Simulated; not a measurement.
**Li: from a guess to a relaxed structure**

The task: take a trial cell of Li to zero force and stress, then test the end with a random kick.

Program: an electronic-structure code. Level of theory: DFT PBE, scalar-relativistic, plane waves, PAW. These are calculated values, not measurements.

## 1. Starting point

It takes space group P2/m (No. 10, monoclinic). The conventional cell has a = 5.906 Å, b = 2.630 Å, c = 5.916 Å, α = 90.00°, β = 90.13°, γ = 90.00°. Around Li (site symmetry m) lie 6 Li at 2.63 to 2.65 Å. Around Li (site symmetry m) lie 6 Li at 2.63 to 2.67 Å. Around Li (site symmetry 2/m) lie 6 Li at 2.63 to 2.65 Å.

Cell or atoms stand a little off a more symmetric structure (Pm-3m at a tolerance of 0.3 Å), so results at this geometry aren't those of that ideal crystal.

As a file:

```
Li
1.0
     5.90553    0.00000    0.00000
     0.00000    2.62982    0.00000
    -0.01377    0.00000    5.91586
Li
5
Cartesian
  4.7147 0.0000 5.3234
  3.5437 0.0000 1.7657
  -0.0069 0.0000 2.9579
  1.1771 0.0000 0.5925
  2.3480 0.0000 4.1501
```

Its size is a rough estimate.

## 2. A first look at the guess

Input file input.yaml:

```yaml
crystal:
  lattice:
    - [5.90552674, 0.0, 0.0]
    - [0.0, 2.62982012, 0.0]
    - [-0.01377423, 0.0, 5.91585854]
  atoms:
    - { symbol: Li, position: [0.80045199, 0.0, 0.89985101] }
    - { symbol: Li, position: [0.60076803, 0.0, 0.298472] }
    - { symbol: Li, position: [0.0, 0.0, 0.5] }
    - { symbol: Li, position: [0.19954801, 0.0, 0.10014899] }
    - { symbol: Li, position: [0.39923197, 0.0, 0.701528] }
basis:
  ecutwfc: 420
kpoints:
  mp_grid: { grid: [4, 6, 4] }
hamiltonian:
  xc: pbe
scf:
  occupations: { method: gaussian, width: 0.1 }
  lower_state_search: "off"
output:
  forces: true
  stress: true
  eigenvalues: true
```

Run with:

```console
$ dft run input.yaml --threads 1 --pin off --max-ram 2560MiB --backend cpu --events-out ev --progress --plain --runs-dir out
```

The program printed (excerpt; [...] marks lines left out):

```text
[...]
SCF converged after 6 iterations
Free energy (F): -1022.773687 eV
[...]
E sigma→0 (E₀):  -1022.768137 eV
Entropy (-TS):   -0.011100 eV (-2.220 meV/atom)
Fermi energy:    1.315756 eV
[...]
--- Forces (eV/Å), atoms counted from 1 ---
  atom   1  Li    -0.00005195    -0.00000000    -0.00739079
  atom   2  Li    -0.01343997     0.00000000     0.02107073
  atom   3  Li     0.00000000     0.00000000     0.00000000
  atom   4  Li     0.00005195     0.00000000     0.00739079
  atom   5  Li     0.01343997    -0.00000000    -0.02107073
[...]
--- Stress (GPa, compression-positive) ---
        1.533440      -0.000000       0.088040
       -0.000000       1.493204       0.000000
        0.088040       0.000000       1.407304
  P = ⅓ Tr σ = 1.4780 GPa (14.780 kbar)
--- Band table (eV; the first three rows and the last of 40) ---
  k-point 0: bands = ["-45.3217", "-45.2861", "-45.2848", "-45.2843", "-45.2836", "-2.3090", "0.6758", "0.6767", "0.6836", "0.6959", "4.8504", "4.8813", "4.9003"]
[...]
```

It took 1.8 s on 1 thread of Arm Neoverse V2, shared host; peak memory 0.31 GiB.

Read-out: pressure 1.5 GPa, largest force 0.02 eV/Å, gap on this mesh none (metal). The relaxation goes to the converged mesh at once.

## 3. Relaxation on the finer mesh

Changes to input.yaml since step 2:

```diff
@@ -14,3 +14,3 @@
 kpoints:
-  mp_grid: { grid: [4, 6, 4] }
+  mp_grid: { grid: [6, 14, 6] }
 hamiltonian:
@@ -19,3 +19,2 @@
   occupations: { method: gaussian, width: 0.1 }
-  lower_state_search: "off"
 output:
@@ -24 +23,10 @@
   eigenvalues: true
+  write_density: true
+  write_potential: true
+  elf: true
+  volumetric_format: npy
+relax:
+  adjacent_minimum: "off"
+  f_tol: 0.01
+  max_steps: 80
+  cell: { stress_tol: 0.05 }
```

Run with:

```console
$ dft run input.yaml --threads 1 --pin off --max-ram 2560MiB --backend cpu --events-out ev --progress --plain --runs-dir out
```

The program printed:

```text
Warning: RAYON_NUM_THREADS=1 ignored (pool sized by the plan → 1); use --threads N
Engine: dft, aarch64-unknown-linux-gnu
Pseudopotentials: kind: paw
Pseudopotential: Li, paw, valence charge 3, recommended cutoff 420 eV (normal), Li.paw
Functional definition: PBE
  parameter kappa = 0.804
  parameter beta = 0.06672455060314922
  exchange = pbe_x(kappa = kappa, mu = beta*pi^2/3)
  correlation = pbe_c(beta = beta)
Crystal: 5 atoms, lattice volume = 91.876 Å³
Basis set: ecut = 420 eV, 1801 PW (Γ), exchange–correlation on 80×36×80 points (8 copies of the dense FFT grid, shifted against one another)
Bands: 13, of which v1, the nominal top of the filled ones, is band 8 counted from 1 (7 counted from 0)
Symmetry: 4 space group operations
Space group: P2/m (ITA 10), of the structure as read, at distance tolerance 4.5e-5 Å
k-points: 160 of 504
Non-local potential: Li, projectors of the file, l = 0: 3, l = 1: 2, l = 2: 1
PAW form: soft (Blöchl's): semilocal exchange-correlation on the pseudo side does not see the compensation charge
PAW one-centre angular grid: Li, 110 points (default); XC on 64 Gauss nodes
Initial density: superposition of atomic densities (neutral atoms: chi_scale 0, normalization atom), corrected by the library's trained network
Initial wavefunctions: pseudopotential atomic-orbital guess
Functional: x = pbe(κ = 0.804, μ = 0.2195149727645171), c = pbe(β = 0.06672455060314922)
SCF iter   1: F=—  HF=-1022.794042 eV  |F-HF|=—  |Δ(HF+E_count)|=         —  Δρ=5.61e-4  dr2=2.58e-4  ethr=1.77e-3  ⟨swp⟩=4.3  Hψ=10113  notcnv=0
preconditioner: auto → none  [metal: Δε(μ)=0.009 eV  Ē_g=4.363 eV  σ=0.100 eV  W_gap=0.05  n_scr=8 (ndim 8)  ℏωp=8.7 eV  f_vac=0.000  D(μ)=2.01/eV (n_scr^D=8)  sad-step TF]
SCF iter   2: F=—  HF=-1022.793797 eV  |F-HF|=—  |Δ(HF+E_count)|=   2.45e-4  Δρ=3.53e-4  dr2=1.14e-4  ethr=1.72e-6  ⟨swp⟩=1.4  Hψ=3489  notcnv=0
SCF iter   3: F=—  HF=-1022.793852 eV  |F-HF|=—  |Δ(HF+E_count)|=   5.49e-5  Δρ=3.67e-5  dr2=9.80e-7  ethr=7.63e-7  ⟨swp⟩=1.9  Hψ=2323  notcnv=0
SCF iter   4: F=—  HF=-1022.793787 eV  |F-HF|=—  |Δ(HF+E_count)|=   6.46e-5  Δρ=1.57e-5  dr2=9.64e-7  ethr=6.53e-9  ⟨swp⟩=2.0  Hψ=3128  notcnv=0
iter 5 did not close the SCF: its close was put off for the readings that it lacked (scf_convergence_deferred on its scf_iter line)
SCF iter   5: F=-1022.793787 eV  HF=-1022.793787 eV  |F-HF|=5.67e-8  |Δ(HF+E_count)|=   2.49e-7  Δρ=5.02e-6  dr2=6.33e-8  ethr=6.43e-9  ⟨swp⟩=1.7  Hψ=2127  notcnv=0
SCF iter   6: F=-1022.793787 eV  HF=-1022.793787 eV  |F-HF|=1.76e-10  |Δ(HF+E_count)|=   2.45e-8  Δρ=1.05e-6  dr2=6.25e-10  ethr=4.22e-10  ⟨swp⟩=5.2  Hψ=9711  notcnv=0
SCF 1 converged in 6 iterations: F = -1022.793787 eV  dr2 = 6.25e-10
relax step   1: F+E_penalty+E_count = -1022.79378685 eV  Δ(F+E_penalty+E_count) = +0.000e0 eV  max|allowed force component| = 1.947e-2 eV/Å  Δτ_max = 0.0000 Å  P = +1.527 GPa  Ω = 91.876 Å³  (6 SCF iters, dr2 threshold 1.00e-7 eV, accepted)
Crystal: 5 atoms, lattice volume = 98.934 Å³
Basis set: ecut = 420 eV, 1933 PW (Γ), exchange–correlation on 80×36×80 points (8 copies of the dense FFT grid, shifted against one another)
Initial density: handed on by an earlier stage of this run
Initial wavefunctions: those handed on with the density
iter 1 solved again at ethr=1.32e-5 eV; its pass at ethr=3.10e-3 eV (dr2=1.98e-3 eV) is discarded
SCF iter   1: F=—  HF=-1022.836411 eV  |F-HF|=—  |Δ(HF+E_count)|=         —  Δρ=7.21e-4  dr2=1.98e-3  ethr=1.32e-5  ⟨swp⟩=1.0  Hψ=14448  notcnv=0
preconditioner: auto → none  [metal: Δε(μ)=0.012 eV  Ē_g=4.166 eV  σ=0.100 eV  W_gap=0.07  n_scr=8 (ndim 8)  ℏωp=8.3 eV  f_vac=0.000  D(μ)=2.10/eV (n_scr^D=8)]
SCF iter   2: F=—  HF=-1022.835754 eV  |F-HF|=—  |Δ(HF+E_count)|=   6.57e-4  Δρ=4.09e-4  dr2=8.24e-4  ethr=1.32e-5  ⟨swp⟩=1.8  Hψ=2304  notcnv=0
SCF iter   3: F=—  HF=-1022.835532 eV  |F-HF|=—  |Δ(HF+E_count)|=   2.23e-4  Δρ=2.10e-4  dr2=7.67e-5  ethr=5.49e-6  ⟨swp⟩=1.6  Hψ=2253  notcnv=0
SCF iter   4: F=—  HF=-1022.835433 eV  |F-HF|=—  |Δ(HF+E_count)|=   9.87e-5  Δρ=4.71e-5  dr2=3.18e-6  ethr=5.11e-7  ⟨swp⟩=2.0  Hψ=3217  notcnv=0
SCF iter   5: F=-1022.835430 eV  HF=-1022.835430 eV  |F-HF|=1.28e-8  |Δ(HF+E_count)|=   2.51e-6  Δρ=6.63e-6  dr2=3.72e-8  ethr=3.33e-9  ⟨swp⟩=8.3  Hψ=12942  notcnv=0
SCF 2 converged in 5 iterations: F = -1022.835430 eV  dr2 = 3.72e-8
relax step   2: F+E_penalty+E_count = -1022.83543037 eV  Δ(F+E_penalty+E_count) = -4.164e-2 eV  max|allowed force component| = 1.178e-2 eV/Å  Δτ_max = 0.0158 Å  P = +0.392 GPa  Ω = 98.934 Å³  energy of the carried Pulay correction = -5.189e-5 eV  (5 SCF iters, dr2 threshold 5.00e-7 eV, accepted)
Crystal: 5 atoms, lattice volume = 102.520 Å³
Basis set: ecut = 420 eV, 1973 PW (Γ), exchange–correlation on 80×36×80 points (8 copies of the dense FFT grid, shifted against one another)
iter 1 solved again at ethr=1.55e-6 eV; its pass at ethr=3.10e-3 eV (dr2=2.33e-4 eV) is discarded
SCF iter   1: F=—  HF=-1022.839258 eV  |F-HF|=—  |Δ(HF+E_count)|=         —  Δρ=2.78e-4  dr2=2.35e-4  ethr=1.55e-6  ⟨swp⟩=1.4  Hψ=14750  notcnv=0
preconditioner: auto → none  [metal: Δε(μ)=0.003 eV  Ē_g=4.073 eV  σ=0.100 eV  W_gap=0.02  n_scr=8 (ndim 8)  ℏωp=8.2 eV  f_vac=0.000  D(μ)=2.17/eV (n_scr^D=8)]
SCF iter   2: F=—  HF=-1022.839143 eV  |F-HF|=—  |Δ(HF+E_count)|=   1.14e-4  Δρ=1.46e-4  dr2=8.13e-5  ethr=1.55e-6  ⟨swp⟩=1.7  Hψ=2285  notcnv=0
SCF iter   3: F=—  HF=-1022.839114 eV  |F-HF|=—  |Δ(HF+E_count)|=   2.98e-5  Δρ=8.03e-5  dr2=1.60e-5  ethr=5.42e-7  ⟨swp⟩=1.7  Hψ=2261  notcnv=0
SCF iter   4: F=—  HF=-1022.839104 eV  |F-HF|=—  |Δ(HF+E_count)|=   1.01e-5  Δρ=3.59e-5  dr2=2.92e-6  ethr=1.07e-7  ⟨swp⟩=1.0  Hψ=2080  notcnv=0
SCF iter   5: F=-1022.839101 eV  HF=-1022.839101 eV  |F-HF|=1.06e-7  |Δ(HF+E_count)|=   2.22e-6  Δρ=7.96e-6  dr2=1.28e-7  ethr=3.33e-9  ⟨swp⟩=5.6  Hψ=10121  notcnv=0
SCF 3 converged in 5 iterations: F = -1022.839101 eV  dr2 = 1.28e-7
relax step   3: F+E_penalty+E_count = -1022.83910119 eV  Δ(F+E_penalty+E_count) = -3.671e-3 eV  max|allowed force component| = 6.548e-4 eV/Å  Δτ_max = 0.0061 Å  P = -0.063 GPa  Ω = 102.520 Å³  energy of the carried Pulay correction = -7.682e-5 eV  (5 SCF iters, dr2 threshold 5.00e-7 eV, accepted)
Crystal: 5 atoms, lattice volume = 102.114 Å³
iter 1 solved again at ethr=8.99e-9 eV; its pass at ethr=3.10e-3 eV (dr2=1.35e-6 eV) is discarded
SCF iter   1: F=—  HF=-1022.839206 eV  |F-HF|=—  |Δ(HF+E_count)|=         —  Δρ=2.18e-5  dr2=1.20e-6  ethr=8.99e-9  ⟨swp⟩=2.1  Hψ=13650  notcnv=0
preconditioner: auto → none  [metal: Δε(μ)=0.003 eV  Ē_g=4.083 eV  σ=0.100 eV  W_gap=0.02  n_scr=8 (ndim 8)  ℏωp=8.2 eV  f_vac=0.000  D(μ)=2.17/eV (n_scr^D=8)]
SCF iter   2: F=—  HF=-1022.839207 eV  |F-HF|=—  |Δ(HF+E_count)|=   1.11e-6  Δρ=1.08e-5  dr2=4.30e-7  ethr=8.01e-9  ⟨swp⟩=2.0  Hψ=3284  notcnv=0
SCF iter   3: F=—  HF=-1022.839207 eV  |F-HF|=—  |Δ(HF+E_count)|=   1.94e-7  Δρ=5.95e-6  dr2=8.45e-8  ethr=2.87e-9  ⟨swp⟩=1.7  Hψ=2261  notcnv=0
SCF iter   4: F=—  HF=-1022.839207 eV  |F-HF|=—  |Δ(HF+E_count)|=   7.26e-8  Δρ=2.69e-6  dr2=1.64e-8  ethr=5.63e-10  ⟨swp⟩=1.0  Hψ=2080  notcnv=0
SCF iter   5: F=-1022.839207 eV  HF=-1022.839207 eV  |F-HF|=8.22e-10  |Δ(HF+E_count)|=   1.61e-8  Δρ=6.51e-7  dr2=8.99e-10  ethr=8.83e-11  ⟨swp⟩=5.4  Hψ=7679  notcnv=0
SCF 4 converged in 5 iterations: F = -1022.839207 eV  dr2 = 8.99e-10
relax step   4: F+E_penalty+E_count = -1022.83920696 eV  Δ(F+E_penalty+E_count) = -1.058e-4 eV  max|allowed force component| = 7.025e-5 eV/Å  Δτ_max = 0.0004 Å  P = -0.015 GPa  Ω = 102.114 Å³  energy of the carried Pulay correction = -7.404e-5 eV  (5 SCF iters, dr2 threshold 1.32e-8 eV, accepted)
Basis set: ecut = 420 eV, 1973 PW (Γ), exchange–correlation on 90×40×90 points (8 copies of the dense FFT grid, shifted against one another)
Initial wavefunctions: pseudopotential atomic-orbital guess (no wavefunctions were taken with the density)
iter 1 solved again at ethr=6.93e-9 eV; its pass at ethr=3.10e-3 eV (dr2=1.04e-6 eV) is discarded
SCF iter   1: F=—  HF=-1022.838974 eV  |F-HF|=—  |Δ(HF+E_count)|=         —  Δρ=2.17e-4  dr2=1.04e-6  ethr=6.93e-9  ⟨swp⟩=2.4  Hψ=15460  notcnv=0
SCF iter   2: F=—  HF=-1022.839191 eV  |F-HF|=—  |Δ(HF+E_count)|=   2.18e-4  Δρ=1.08e-4  dr2=2.57e-7  ethr=6.91e-9  ⟨swp⟩=2.0  Hψ=3284  notcnv=0
SCF iter   3: F=—  HF=-1022.839256 eV  |F-HF|=—  |Δ(HF+E_count)|=   6.44e-5  Δρ=1.93e-6  dr2=4.65e-9  ethr=1.71e-9  ⟨swp⟩=2.0  Hψ=3310  notcnv=0
SCF iter   4: F=—  HF=-1022.839256 eV  |F-HF|=—  |Δ(HF+E_count)|=   1.13e-8  Δρ=1.04e-6  dr2=7.17e-9  ethr=3.10e-11  ⟨swp⟩=1.9  Hψ=2404  notcnv=0
SCF iter   5: F=-1022.839256 eV  HF=-1022.839256 eV  |F-HF|=1.22e-11  |Δ(HF+E_count)|=   1.07e-9  Δρ=1.09e-7  dr2=4.92e-12  ethr=1.00e-12  ⟨swp⟩=3.8  Hψ=7638  notcnv=0
SCF 5 converged in 5 iterations: F = -1022.839256 eV  dr2 = 4.92e-12
relax step   5: F+E_penalty+E_count = -1022.83925566 eV  Δ(F+E_penalty+E_count) = -4.870e-5 eV  max|allowed force component| = 6.436e-5 eV/Å  Δτ_max = 0.0000 Å  P = -0.016 GPa  Ω = 102.114 Å³  stress off target by 2.26e-2 GPa  SCF on the basis re-selected at this cell (its energy is not comparable with the rows above)  (5 SCF iters)
basis re-selected at this cell: Δ(F+E_penalty+E_count) = -4.870e-5 eV, ΔP = -0.000 GPa vs the last step (what re-selecting the basis moved, of the pressure what is left beyond the Pulay correction that the steps carried, after the strain that the cell walked since its last selection, with what the two solves' SCF thresholds leave and, on support functions, any second-order correction that the steps lacked; it is no measure of the basis error at this ecutwfc). The dense FFT grid was sized anew with the basis: this SCF ran on 45×20×45 points, the steps before it on 40×18×40, so part of this shift can come from that change (see relax.cell in the input reference). This SCF's stress stands 2.26e-2 GPa from its target on what of the cell is left free (relax.cell.stress_tol is 5.00e-2 GPa) and its largest allowed force component is 6.44e-5 eV/Å (relax.f_tol is 1.00e-2 eV/Å): within both
SCF converged after 5 iterations
Free energy (F): -1022.839256 eV
Harris-Foulkes:  -1022.839256 eV  (|F-HF|=1.22e-11)
Internal energy: -1022.828427 eV  (E = F + TS)
E sigma→0 (E₀):  -1022.833841 eV
Entropy (-TS):   -0.010829 eV (-2.166 meV/atom)
Fermi energy:    0.929721 eV
--- Per-component energies (eV) ---
  E_band       = -459.795552
  E_kinetic    = 105.929508
  E_local      = -670.209363  (includes V_loc(G=0)·N_el)
  E_nonlocal   = -166.226265
  E_hartree    = 199.363041
  E_xc         = -50.307757
  E_vxc        = -64.758715  (∫ρ·V_xc dr)
  E_paw        = -105.071648  (= ΣΔE_a)
  E_vpaw       = -63.256839  (= ΣTr[D̂ρ^β])
  E_aug_tail   = 0.000054  (compensation charges beyond the density's cutoff)
  E_ewald      = -336.305995
  E_smearing   = -0.010829  (= −TS)
  E_closure    = 0.000000  (closes the sum)
  Σ components = -1022.839256   (vs F -1022.839256, Δ=0.00e0)
--- Forces (eV/Å), atoms counted from 1 ---
  atom   1  Li     0.00001318     0.00000000     0.00006436
  atom   2  Li     0.00003078     0.00000000     0.00002830
  atom   3  Li     0.00000000     0.00000000     0.00000000
  atom   4  Li    -0.00001318    -0.00000000    -0.00006436
  atom   5  Li    -0.00003078    -0.00000000    -0.00002830
  max |Σ_I F_I| component: 6.78e-21 eV/Å
--- Stress (GPa, compression-positive) ---
       -0.021142       0.000000       0.004194
        0.000000      -0.015490       0.000000
        0.004194       0.000000      -0.010169
  P = ⅓ Tr σ = -0.0156 GPa (-0.156 kbar)
--- Band table (eV; the first three rows and the last of 160) ---
  k-point 0: bands = ["-45.8105", "-45.7846", "-45.7846", "-45.7846", "-45.7846", "-2.5319", "0.3736", "0.3736", "0.3772", "0.3772", "4.2354", "4.2355", "4.2414"]
  k-point 1: bands = ["-45.8094", "-45.7897", "-45.7871", "-45.7819", "-45.7808", "-2.4489", "-0.4776", "0.2892", "0.5600", "1.2060", "3.5337", "3.5733", "4.9506"]
  k-point 2: bands = ["-45.8062", "-45.7955", "-45.7888", "-45.7797", "-45.7788", "-2.2000", "-1.2083", "0.2652", "0.8487", "1.5169", "3.1246", "3.6507", "5.2272"]
  k-point 159: bands = ["-45.7749", "-45.7748", "-45.7748", "-45.7748", "-45.7512", "2.1740", "2.1741", "2.1758", "2.1758", "3.7648", "3.7649", "3.7656", "3.7656"]
--- Relaxed structure (4 steps of the walk, 4 accepted, 1 SCFs on fresh bases) ---
  F+E_penalty+E_count = -1022.83925566 eV   max|allowed force component| = 6.436e-5 eV/Å   (the final SCF, on the basis selected at the relaxed cell)
  cell:  # Å, volume = 102.1136 Å³
    - [6.108506644917829, 1.9102516333370103e-18, 0.008603008544080469]
    - [8.506638612921647e-19, 2.734746753562726, 1.9428507965349994e-17]
    - [-0.005629606872025628, 4.3700550715459456e-17, 6.112668323918029]
  atoms:
    - { symbol: Li, position: [0.8000023221863175, 7.09030701322045e-20, 0.8999929592421956] }
    - { symbol: Li, position: [0.5999987989138504, 7.609320737338567e-19, 0.29999539991804614] }
    - { symbol: Li, position: [0.0, 0.0, 0.5] }
    - { symbol: Li, position: [0.19999767781368272, -7.090307013221105e-20, 0.1000070407578047] }
    - { symbol: Li, position: [0.40000120108614967, -7.609320737338629e-19, 0.700004600081954] }
```

It took 43 s on 1 thread of Arm Neoverse V2, shared host; peak memory 0.46 GiB.

Relaxation path:

```
step  energy from step 1 (eV/cell)  largest force component (eV/Å)  pressure (GPa)  volume (Å³)
   1                        0.0000                          0.0195            1.53        91.88
   2                       -0.0416                          0.0118            0.39        98.93
   3                       -0.0453                          0.0007           -0.06       102.52
   4                       -0.0454                          0.0001           -0.02       102.11
   5                       -0.0455                          0.0001           -0.02       102.11
```

Step 1 is the start. Step 5 repeats the geometry before it on a plane-wave basis chosen anew for that cell, so its energy need not be comparable with the rows above.

|  | before | after | change |
| --- | --- | --- | --- |
| a (Å) | 5.906 | 6.109 | +3.4 % |
| b (Å) | 2.630 | 2.735 | +4.0 % |
| c (Å) | 5.916 | 6.113 | +3.3 % |
| β (°) | 90.13 | 89.97 | -0.2 % |
| volume (Å³/atom) | 18.38 | 20.42 | +11.1 % |
| shortest distance (Å) | 2.630 | 2.733 | +3.9 % |
| space group (0.01 Å) | P2/m | Pm-3m | changed |

Density in a lattice plane of the grid's cell (edges 6.11 and 6.11 Å, at 0.000 of the third edge), which holds Li.

Values in e/Å³, 12 rows by 12 columns:
```
0.05 0.05 0.05 0.05 0.05 0.05 0.05 0.05 0.07 3.82 5.71 0.14
0.05 0.05 0.05 0.05 0.06 0.08 0.05 0.05 0.06 1.05 1.65 0.07
0.05 0.05 0.05 0.06 1.15 4.10 0.22 0.05 0.05 0.05 0.06 0.05
0.05 0.05 0.05 0.06 1.75 6.01 0.33 0.05 0.05 0.05 0.05 0.05
1.01 0.13 0.05 0.05 0.08 0.13 0.06 0.05 0.05 0.05 0.05 0.13
8.78 1.16 0.05 0.05 0.05 0.05 0.05 0.05 0.05 0.05 0.05 1.16
1.01 0.13 0.05 0.05 0.05 0.05 0.06 0.13 0.08 0.05 0.05 0.13
0.05 0.05 0.05 0.05 0.05 0.05 0.33 6.01 1.75 0.06 0.05 0.05
0.05 0.05 0.06 0.05 0.05 0.05 0.22 4.10 1.15 0.06 0.05 0.05
0.05 0.07 1.65 1.05 0.06 0.05 0.05 0.08 0.06 0.05 0.05 0.05
0.05 0.14 5.71 3.82 0.07 0.05 0.05 0.05 0.05 0.05 0.05 0.05
0.05 0.06 0.19 0.13 0.05 0.05 0.05 0.05 0.05 0.13 0.19 0.06
```
Columns run along the first of these edges and rows up along the second, over one cell in 12 and 12 even steps from the bottom left corner. Atoms in the plane (fractional): Li at (0.80, 0.90), Li at (0.60, 0.30), Li at (0.00, 0.50), Li at (0.20, 0.10), Li at (0.40, 0.70).

ELF in the same plane.

Values, 12 rows by 12 columns:
```
0.34 0.46 0.24 0.24 0.36 0.45 0.58 0.49 0.02 0.94 0.98 0.07
0.47 0.66 0.62 0.33 0.04 0.04 0.10 0.39 0.04 0.52 0.72 0.03
0.55 0.64 0.58 0.08 0.51 0.92 0.12 0.21 0.33 0.07 0.05 0.23
0.11 0.25 0.44 0.06 0.65 0.97 0.19 0.22 0.62 0.59 0.45 0.20
0.59 0.06 0.19 0.23 0.03 0.04 0.05 0.48 0.66 0.64 0.23 0.06
0.99 0.50 0.10 0.54 0.44 0.32 0.33 0.32 0.44 0.54 0.10 0.50
0.59 0.06 0.23 0.64 0.66 0.48 0.05 0.04 0.03 0.23 0.19 0.06
0.11 0.20 0.45 0.59 0.62 0.22 0.19 0.97 0.65 0.06 0.44 0.25
0.55 0.23 0.05 0.07 0.33 0.21 0.12 0.92 0.51 0.08 0.58 0.64
0.47 0.03 0.72 0.52 0.04 0.39 0.10 0.04 0.04 0.33 0.62 0.66
0.34 0.07 0.98 0.94 0.02 0.49 0.58 0.45 0.36 0.24 0.24 0.46
0.35 0.05 0.10 0.06 0.10 0.58 0.67 0.58 0.10 0.06 0.10 0.05
```
Columns run along the first of these edges and rows up along the second, over one cell in 12 and 12 even steps from the bottom left corner. Atoms in the plane (fractional): Li at (0.80, 0.90), Li at (0.60, 0.30), Li at (0.00, 0.50), Li at (0.20, 0.10), Li at (0.40, 0.70).

Both are smooth fields of the valence electrons: close to the nuclei they are not physical.

The highest ELF values outside the cores: 0.72 between the atoms, 2.3 Å from Li.

(Continued in part 2 of 4.)
